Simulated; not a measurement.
Program: an electronic-structure code.

Input:

```yaml
accuracy: low
crystal:
  lattice:
    - [0.0, 5.279288, 5.279288]
    - [5.279288, 0.0, 5.279288]
    - [5.279288, 5.279288, 0.0]
  atoms:
    - { symbol: Re, position: [-0.00049431, -0.00522652, -0.00113468] }
    - { symbol: H, position: [0.27943312, 0.17052378, 0.16984805] }
    - { symbol: H, position: [0.51674472, 0.71741134, 0.9102827] }
    - { symbol: H, position: [0.69572883, 0.59475201, 0.70835676] }
    - { symbol: H, position: [0.61805713, 0.86779507, 0.63061048] }
    - { symbol: H, position: [0.11703264, 0.37130052, 0.3030311] }
    - { symbol: H, position: [0.04773872, 0.1486173, 0.39626826] }
    - { symbol: H, position: [0.26979106, 0.08098224, 0.41139506] }
    - { symbol: H, position: [0.77757371, 0.69489155, 0.80749307] }
    - { symbol: Br, position: [0.76749492, 0.76058397, 0.21267179] }
    - { symbol: Br, position: [0.22105568, 0.8029621, 0.72231246] }
    - { symbol: Br, position: [0.75300373, 0.22937002, 0.21766134] }
    - { symbol: Br, position: [0.76626875, 0.21668352, 0.77605107] }
    - { symbol: Br, position: [0.22142234, 0.78726059, 0.24393881] }
    - { symbol: Br, position: [0.2133426, 0.26204137, 0.78760294] }
    - { symbol: "N", position: [0.18048362, 0.19612313, 0.31619173] }
    - { symbol: "N", position: [0.66158928, 0.7149567, 0.76603743] }
basis:
  ecutwfc: 420.0
kpoints:
  mp_grid: { grid: [2, 2, 2] }
hamiltonian:
  xc: pbe
scf:
  occupations: { method: fermi_dirac, width: 0.05 }
  lower_state_search: "off"
  max_iter: 90
md:
  timestep: 0.5
  n_steps: 25
  ensemble: nvt_langevin
  temperature: 1920.0
  initial_velocities: maxwell_boltzmann
  seed: 881852
  temperature_schedule: [{ n_steps: 500, end_temperature: 100.0 }]
```

Launched with:

```bash
$ dft run input.yaml --threads 1 --pin off --max-ram 3072MiB --backend cpu --events-out ev --progress --plain --runs-dir out
```

Does this input run?

The program refused the input.

```
Error: invalid value for `md.temperature_schedule`: takes 500 steps (the sum of its n_steps), more than the run's md.n_steps: 25 — raise that, or shorten the schedule
```

Time and hardware: the PBE dynamics run behind this (17 atoms in its input) lasted 0.08 s of wall time on one thread of Arm Neoverse V1, with a peak memory of 0.094 GiB. The host was shared, so the time is rough. The program was a development build.
